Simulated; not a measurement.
# As⁺ in [Ar] 3d10 4s2 4p2: an all-electron calculation

Aim: the levels, the sizes of the orbitals and the parts of the energy of the arsenic ion As+.

Program: a radial shooting solver on a logarithmic mesh, Libxc functionals. Level of theory: scalar-relativistic Kohn-Sham, XLYP, spin-polarised, spherical densities, point nucleus; open shells are filled with parallel spins first. These are calculated values, not measurements, unless marked.

## Step 1: The system

* element: arsenic (Z = 33)
* charge: +1
* electrons: 32
* configuration: [Ar] 3d10 4s2 4p2

Outer shells as boxes (Hund's rule):

As⁺
```
[Ar] core
3d [↑↓][↑↓][↑↓][↑↓][↑↓]
4s [↑↓]
4p [↑ ][↑ ][  ]
```

## Step 2: Self-consistent calculation

The run's settings:

```text
Z 33
configuration [Ar] 3d10 4s2 4p2 5s0 4d0 5p0 4f0
relativity scalar-relativistic
functional xlyp
spin polarised
nucleus point
c 137.035999084
```

Launch:

```console
$ python run_ks.py task.json out
```

The same process makes all the runs of this session.

What does the calculation give?

**Answer**, as computed:

```
                        quantity                   value
                    total energy     -2261.23775 hartree
exchange-correlation share of it                  3.72 %
                            −T/E                  1.0193
          highest occupied level       4p up, -13.838 eV
    most extended occupied level  4p up, <r> = 2.30 bohr
 radius at density 0.001 e/bohr³               3.95 bohr
    maxima of the radial density                       3
         ionisation energy, NIST        18.589 (exp.) eV
```

What this shows: 4 principal shells are occupied and 3 maxima appear in the radial density; where shells overlap, one shows as a shoulder or not at all. Relativity lifts −T/E to 1.019. Minus the highest eigenvalue, 13.838 eV, is 74 % of the tabulated ionisation energy (18.589 eV); the potential of a semilocal functional falls off too fast, so its top eigenvalue is too shallow. Open shells are spherical and high-spin; term and fine-structure splittings are not resolved.

**Sources of the measured values.**

From NIST: ionisation energy of As⁺ 18.5892 eV.

The run behind this took 0.28 s on one thread (processor not recorded).
